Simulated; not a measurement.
# C₂H₆ClGa: a spread of methods and bases

Aim: run C₂H₆ClGa under a spread of inputs, and see what each costs and gives.

Program: an electronic-structure code, Gaussian basis. Level of theory: the settings change from run to run. These are calculated values, not measurements.

**1. The relaxed structure**

An earlier PBE0-D4 in a triple-zeta def2 set relaxation fixed the geometry.

SMILES `[CH3][Ga]([CH3])[Cl]`, 10 atoms, charge 0, spin multiplicity 1.

Atoms are counted from 1 here; the program's logs count them from 0.

Bond lengths: C1–Ga2 1.956 Å, C1–H5 1.089 Å, C1–H6 1.093 Å, C1–H7 1.093 Å, Ga2–C3 1.956 Å, Ga2–Cl4 2.171 Å, C3–H8 1.089 Å, C3–H9 1.093 Å, C3–H10 1.093 Å. Angles: Ga2–C1–H5 110.8°, Ga2–C1–H6 110.4°, Ga2–C1–H7 110.1°, H5–C1–H6 109.1°, H5–C1–H7 108.9°, H6–C1–H7 107.4°, C1–Ga2–C3 130.6°, C1–Ga2–Cl4 114.7°, C3–Ga2–Cl4 114.7°, Ga2–C3–H8 110.8°, Ga2–C3–H9 110.2°, Ga2–C3–H10 110.4°, H8–C3–H9 109.0°, H8–C3–H10 109.1°, H9–C3–H10 107.4°.

**2. PBE0/def2-TZVPP**

Options: unrestricted orbitals, atoms shaken by 0.03 Å, the search for lower states set to full.

in.yaml reads:

```yaml
crystal:
  periodic: [false, false, false]
  atoms:
    - {symbol: C, position_ang: [-0.520552, 1.404627, -0.921079]}
    - {symbol: Ga, position_ang: [-0.389472, -0.290935, -0.140915]}
    - {symbol: C, position_ang: [1.001643, -1.109369, 0.985884]}
    - {symbol: Cl, position_ang: [-2.116234, -1.621081, -0.547711]}
    - {symbol: H, position_ang: [-1.508845, 1.584760, -1.415478]}
    - {symbol: H, position_ang: [-0.461251, 2.244382, -0.135575]}
    - {symbol: H, position_ang: [0.279488, 1.625829, -1.592553]}
    - {symbol: H, position_ang: [0.750096, -2.202800, 1.300949]}
    - {symbol: H, position_ang: [1.936793, -1.142294, 0.478890]}
    - {symbol: H, position_ang: [1.168074, -0.500917, 1.928125]}
basis:
  gaussian: {orbitals: def2-TZVPP}
magnetization: {spin_polarized: true, initial_magnetization: 0}
hamiltonian: {xc: {name: PBE0}}
scf: {lower_state_search: full}
output: {forces: true}
```

Command:

```sh
dft run in.yaml --threads 2 --pin off --events-out ev --progress --plain --max-ram 32768MiB --backend cpu
```

Log, shortened:

```text
Functional definition: PBE0
  name "PBE0"
  cite "Adamo & Barone, J. Chem. Phys. 110, 6158 (1999) doi:10.1063/1.478522"
  cite "Perdew, Burke & Ernzerhof, Phys. Rev. Lett. 77, 3865 (1996) doi:10.1103/PhysRevLett.77.3865"
  parent pbe
[...]
1452 factors; their error is unknown
[...]
mean field -67061.84307178 eV, -2464.4772767382 hartree, gradient 8.6e-6 eV, S^2 0.000000; 0 other end points of the search recorded, 0 dependent functions left out
[...]
reference -67061.84310454 eV, -2464.4772779421 hartree; 33, 33 occupied and 203, 203 virtual orbitals, 1452 factors
Total energy: -67061.84310454 eV, -2464.4772779421 hartree
Atom 0 at    -0.520552     1.404627    -0.921079 Å, force    -1.563255     2.835023     0.733328 eV/Å
Atom 1 at    -0.389472    -0.290935    -0.140915 Å, force    -0.175276    -1.759443     0.703987 eV/Å
Atom 2 at     1.001643    -1.109369     0.985884 Å, force    -1.062855    -1.226138     1.896997 eV/Å
Atom 3 at    -2.116234    -1.621081    -0.547711 Å, force     0.411788     0.313786     0.102235 eV/Å
Atom 4 at    -1.508845     1.584760    -1.415478 Å, force     0.896342    -0.330870     0.189354 eV/Å
Atom 5 at    -0.461251     2.244382    -0.135575 Å, force     0.016366    -1.270991    -0.857339 eV/Å
Atom 6 at     0.279488     1.625829    -1.592553 Å, force     0.558555     0.070653    -0.691409 eV/Å
Atom 7 at     0.750096    -2.202800     1.300949 Å, force     0.292713     1.997905    -0.550698 eV/Å
Atom 8 at     1.936793    -1.142294     0.478890 Å, force     0.884364     0.027817    -0.536132 eV/Å
Atom 9 at     1.168074    -0.500917     1.928125 Å, force    -0.258743    -0.657743    -0.990324 eV/Å
Dipole moment:     0.506048     0.440981     0.092857 e Å
```

It took 11 s on 2 threads of AMD EPYC 7R13, shared host; peak memory 0.89 GiB.

Largest force 3.319 eV/Å, dipole 3.25 D, ⟨S²⟩ 0.000.

**3. BLYP/def2-mTZVPP**

Set apart from the defaults: a point charge of -1.00 e beside it, high accuracy.

in.yaml reads:

```yaml
crystal:
  periodic: [false, false, false]
  atoms:
    - {symbol: C, position_ang: [-0.537034, 1.464885, -0.882027]}
    - {symbol: Ga, position_ang: [-0.407259, -0.328756, -0.111441]}
    - {symbol: C, position_ang: [0.982549, -1.137456, 1.003119]}
    - {symbol: Cl, position_ang: [-2.076636, -1.638137, -0.573412]}
    - {symbol: H, position_ang: [-1.476501, 1.587636, -1.419666]}
    - {symbol: H, position_ang: [-0.472395, 2.222329, -0.097183]}
    - {symbol: H, position_ang: [0.292066, 1.638425, -1.572624]}
    - {symbol: H, position_ang: [0.714252, -2.157294, 1.276355]}
    - {symbol: H, position_ang: [1.934621, -1.152231, 0.466745]}
    - {symbol: H, position_ang: [1.129436, -0.550702, 1.913131]}
basis:
  gaussian: {orbitals: def2-mTZVPP, point_charges: [{charge: -1.00, position_ang: [5.497, -0.384, -0.930]}]}
hamiltonian: {xc: {name: BLYP}}
accuracy: high
output: {forces: true}
```

Same command.

Log, shortened:

```text
Functional definition: BLYP
  name "BLYP"
  cite "Becke, Phys. Rev. A 38, 3098 (1988) doi:10.1103/PhysRevA.38.3098"
  cite "Lee, Yang & Parr, Phys. Rev. B 37, 785 (1988) doi:10.1103/PhysRevB.37.785"
[...]
2753 factors; integrals over basis functions are off by at most 1.2e-8 eV
[...]
mean field -67076.07207722 eV, -2465.0001830434 hartree, gradient 4.2e-8 eV, S^2 0.000000; 0 other end points of the search recorded, 0 dependent functions left out
[...]
reference -67076.07213638 eV, -2465.0001852173 hartree; 33, 33 occupied and 98, 98 virtual orbitals, 2753 factors
Total energy: -67076.07213638 eV, -2465.0001852173 hartree
Atom 0 at    -0.537034     1.464885    -0.882027 Å, force    -0.148441     0.331633    -0.183979 eV/Å
Atom 1 at    -0.407259    -0.328756    -0.111441 Å, force     0.705371     0.202755     0.161893 eV/Å
Atom 2 at     0.982549    -1.137456     1.003119 Å, force     0.099625    -0.164592     0.177578 eV/Å
Atom 3 at    -2.076636    -1.638137    -0.573412 Å, force    -0.807074    -0.555190    -0.220121 eV/Å
Atom 4 at    -1.476501     1.587636    -1.419666 Å, force    -0.208186     0.072149    -0.124839 eV/Å
Atom 5 at    -0.472395     2.222329    -0.097183 Å, force     0.026447     0.150432     0.162772 eV/Å
Atom 6 at     0.292066     1.638425    -1.572624 Å, force     0.193503    -0.005431    -0.103860 eV/Å
Atom 7 at     0.714252    -2.157294     1.276355 Å, force    -0.056037    -0.217198     0.073954 eV/Å
Atom 8 at     1.934621    -1.152231     0.466745 Å, force     0.241879     0.053889    -0.137300 eV/Å
Atom 9 at     1.129436    -0.550702     1.913131 Å, force     0.051286     0.129860     0.173996 eV/Å
Dipole moment:     0.695359     0.353457     0.117246 e Å
```

Wall time 8 s (2 threads of AMD EPYC 7R13, shared host).

Largest force 1.004 eV/Å, dipole 3.79 D.

**4. wB97M-V/def2-TZVPP**

Set apart from the defaults: atoms shaken by 0.03 Å.

in.yaml reads:

```yaml
crystal:
  periodic: [false, false, false]
  atoms:
    - {symbol: C, position_ang: [-0.585613, 1.510672, -0.921538]}
    - {symbol: Ga, position_ang: [-0.428364, -0.315732, -0.163764]}
    - {symbol: C, position_ang: [0.957989, -1.103600, 1.001467]}
    - {symbol: Cl, position_ang: [-2.027053, -1.635951, -0.606660]}
    - {symbol: H, position_ang: [-1.508893, 1.521316, -1.427305]}
    - {symbol: H, position_ang: [-0.499907, 2.241099, -0.132840]}
    - {symbol: H, position_ang: [0.315656, 1.671381, -1.588492]}
    - {symbol: H, position_ang: [0.709426, -2.148842, 1.283402]}
    - {symbol: H, position_ang: [1.930972, -1.163954, 0.443700]}
    - {symbol: H, position_ang: [1.125052, -0.551726, 1.911516]}
basis:
  gaussian: {orbitals: def2-TZVPP}
hamiltonian: {xc: {name: wB97M-V}}
output: {forces: true}
```

The command is unchanged.

Log, shortened:

```text
Functional definition: wB97M-V
  name "wB97M-V"
  cite "Mardirossian & Head-Gordon, J. Chem. Phys. 144, 214110 (2016) doi:10.1063/1.4952647"
  cite "Becke, J. Chem. Phys. 107, 8554 (1997) doi:10.1063/1.475007"
  cite "Vydrov & Van Voorhis, J. Chem. Phys. 133, 244103 (2010) doi:10.1063/1.3521275"
  # Of w^i u^j: cxij and so on, Table III.
[...]
  gx(w, u) = 1 - cx + cx01*u + cx10*w
  gss(w, u) = css00 + css04*u^4 + css10*w + css20*w^2 + css43*w^4*u^3
  gos(w, u) = cos00 + cos10*w + (cos20 + cos21*u)*w^2 + (cos60 + cos61*u)*w^6
[...]
      + integral(e_c_pw_mod_opposite_spin*gos(b97_w_opposite, b97_u_opposite)) + vv10(b, c)
1427 factors; their error is unknown
323 factors; integrals over basis functions are off by at most 2.3e-5 eV
[...]
Atom 0 at    -0.585613     1.510672    -0.921538 Å, force     2.342126    -0.952264     0.075162 eV/Å
Atom 1 at    -0.428364    -0.315732    -0.163764 Å, force     0.806850     0.660485     0.500802 eV/Å
Atom 2 at     0.957989    -1.103600     1.001467 Å, force     0.555030    -1.079005    -0.795134 eV/Å
Atom 3 at    -2.027053    -1.635951    -0.606660 Å, force    -0.608254    -0.471155    -0.232756 eV/Å
Atom 4 at    -1.508893     1.521316    -1.427305 Å, force    -0.927863     0.475004    -0.759114 eV/Å
Atom 5 at    -0.499907     2.241099    -0.132840 Å, force    -0.242456     0.285817     0.214706 eV/Å
Atom 6 at     0.315656     1.671381    -1.588492 Å, force    -1.222951    -0.125619     0.461393 eV/Å
Atom 7 at     0.709426    -2.148842     1.283402 Å, force    -0.000473     0.671385    -0.219225 eV/Å
Atom 8 at     1.930972    -1.163954     0.443700 Å, force    -0.777435     0.193416     0.501236 eV/Å
Atom 9 at     1.125052    -0.551726     1.911516 Å, force     0.075426     0.341936     0.252931 eV/Å
Dipole moment:     0.383936     0.314804     0.094587 e Å
```

Wall time 16 s (2 threads of AMD EPYC 7R13, shared host); peak memory 0.89 GiB.

Largest force 2.529 eV/Å, dipole 2.43 D.

**5. revPBE/x2c-TZVPPall**

Set apart from the defaults: atoms shaken by 0.03 Å, a grid of angular degree 11, the search for lower states set to light.

in.yaml reads:

```yaml
crystal:
  periodic: [false, false, false]
  atoms:
    - {symbol: C, position_ang: [-0.532309, 1.444416, -0.894410]}
    - {symbol: Ga, position_ang: [-0.405667, -0.398483, -0.137717]}
    - {symbol: C, position_ang: [0.959301, -1.199309, 1.011863]}
    - {symbol: Cl, position_ang: [-2.123654, -1.613376, -0.543493]}
    - {symbol: H, position_ang: [-1.502932, 1.593704, -1.453827]}
    - {symbol: H, position_ang: [-0.477704, 2.194481, -0.116769]}
    - {symbol: H, position_ang: [0.291183, 1.641647, -1.596766]}
    - {symbol: H, position_ang: [0.729234, -2.130506, 1.258666]}
    - {symbol: H, position_ang: [1.959026, -1.180502, 0.487598]}
    - {symbol: H, position_ang: [1.123974, -0.576126, 1.955403]}
basis:
  gaussian: {orbitals: x2c-TZVPPall, final_grid: {core_spheres: 5, valence_spheres: 4, degree: 11}}
hamiltonian: {xc: {name: revPBE}}
scf: {lower_state_search: light}
output: {forces: true}
```

Launched as before.

Log, shortened:

```text
Functional definition: revPBE
  name "revPBE"
  cite "Zhang & Yang, Phys. Rev. Lett. 80, 890 (1998) doi:10.1103/PhysRevLett.80.890"
  cite "Perdew, Burke & Ernzerhof, Phys. Rev. Lett. 77, 3865 (1996) doi:10.1103/PhysRevLett.77.3865"
[...]
1373 factors; their error is unknown
[...]
mean field -67626.59734107 eV, -2485.2316133303 hartree, gradient 1.5e-5 eV, S^2 0.000000; 0 other end points of the search recorded, 0 dependent functions left out
[...]
reference -67626.59738001 eV, -2485.2316147612 hartree; 33, 33 occupied and 203, 203 virtual orbitals, 1373 factors
Total energy: -67626.59738001 eV, -2485.2316147612 hartree
Relativity: scalar
Atom 0 at    -0.532309     1.444416    -0.894410 Å, force    -1.096930    -0.616070    -1.033709 eV/Å
Atom 1 at    -0.405667    -0.398483    -0.137717 Å, force     0.223719     0.995331     0.074043 eV/Å
Atom 2 at     0.959301    -1.199309     1.011863 Å, force     2.227744     4.810535    -0.531963 eV/Å
Atom 3 at    -2.123654    -1.613376    -0.543493 Å, force    -0.375063    -0.367081    -0.107958 eV/Å
Atom 4 at    -1.502932     1.593704    -1.453827 Å, force     0.890543    -0.173894     0.520930 eV/Å
Atom 5 at    -0.477704     2.194481    -0.116769 Å, force     0.082502     0.394682     0.570450 eV/Å
Atom 6 at     0.291183     1.641647    -1.596766 Å, force     0.121799    -0.022639    -0.025025 eV/Å
Atom 7 at     0.729234    -2.130506     1.258666 Å, force    -1.073881    -4.268280     1.147223 eV/Å
Atom 8 at     1.959026    -1.180502     0.487598 Å, force    -0.686842    -0.103918     0.343455 eV/Å
Atom 9 at     1.123974    -0.576126     1.955403 Å, force    -0.313591    -0.648666    -0.957447 eV/Å
Dipole moment:     0.442305     0.273071     0.104705 e Å
```

Wall time 4.4 s (2 threads of AMD EPYC 7R13, shared host); peak memory 0.6 GiB.

Largest force 5.328 eV/Å, dipole 2.55 D.

**6. B97/6-31G**

Options: multiplicity 3, relativity set to none.

in.yaml reads:

```yaml
crystal:
  periodic: [false, false, false]
  atoms:
    - {symbol: C, position_ang: [-0.537034, 1.464885, -0.882027]}
    - {symbol: Ga, position_ang: [-0.407259, -0.328756, -0.111441]}
    - {symbol: C, position_ang: [0.982549, -1.137456, 1.003119]}
    - {symbol: Cl, position_ang: [-2.076636, -1.638137, -0.573412]}
    - {symbol: H, position_ang: [-1.476501, 1.587636, -1.419666]}
    - {symbol: H, position_ang: [-0.472395, 2.222329, -0.097183]}
    - {symbol: H, position_ang: [0.292066, 1.638425, -1.572624]}
    - {symbol: H, position_ang: [0.714252, -2.157294, 1.276355]}
    - {symbol: H, position_ang: [1.934621, -1.152231, 0.466745]}
    - {symbol: H, position_ang: [1.129436, -0.550702, 1.913131]}
basis:
  gaussian: {orbitals: 6-31G}
magnetization: {spin_polarized: true, initial_magnetization: 2}
hamiltonian: {xc: {name: B97}, pseudopotentials: {relativity: none}}
output: {forces: true}
```

Same command.

Log, shortened:

```text
Functional definition: B97
  name "B97"
  cite "Becke, J. Chem. Phys. 107, 8554 (1997) doi:10.1063/1.475007"
[...]
      + integral(e_c_pw_opposite_spin*poly(b97_u_opposite, cos0, cos1, cos2))
839 factors; integrals over basis functions are off by at most 2.7e-4 eV
[...]
mean field -67054.18204606 eV, -2464.1957392358 hartree, gradient 1.3e-5 eV, S^2 2.003088; 4 other end points of the search recorded, 0 dependent functions left out
[...]
reference -67054.18209905 eV, -2464.1957411830 hartree; 34, 32 occupied and 38, 40 virtual orbitals, 839 factors
Total energy: -67054.18209905 eV, -2464.1957411830 hartree
Atom 0 at    -0.537034     1.464885    -0.882027 Å, force     0.553266     2.041717    -0.567678 eV/Å
Atom 1 at    -0.407259    -0.328756    -0.111441 Å, force    -0.137236    -0.064126     0.022733 eV/Å
Atom 2 at     0.982549    -1.137456     1.003119 Å, force     1.876330    -0.231569     1.106260 eV/Å
Atom 3 at    -2.076636    -1.638137    -0.573412 Å, force    -1.238899    -0.976746    -0.349916 eV/Å
Atom 4 at    -1.476501     1.587636    -1.419666 Å, force    -0.278779    -0.452186     0.052923 eV/Å
Atom 5 at    -0.472395     2.222329    -0.097183 Å, force    -0.088101    -0.133270     0.278198 eV/Å
Atom 6 at     0.292066     1.638425    -1.572624 Å, force     0.105628    -0.256489    -0.096098 eV/Å
Atom 7 at     0.714252    -2.157294     1.276355 Å, force    -0.479144    -0.104962    -0.210722 eV/Å
Atom 8 at     1.934621    -1.152231     0.466745 Å, force    -0.049267     0.011659    -0.293096 eV/Å
Atom 9 at     1.129436    -0.550702     1.913131 Å, force    -0.263798     0.165972     0.057397 eV/Å
Dipole moment:     0.539423     0.416435     0.140022 e Å
```

It took 8.6 s on 2 threads of AMD EPYC 7R13, shared host.

Largest force 2.190 eV/Å, dipole 3.34 D, ⟨S²⟩ 2.003.

(Continued in part 2 of 2.)
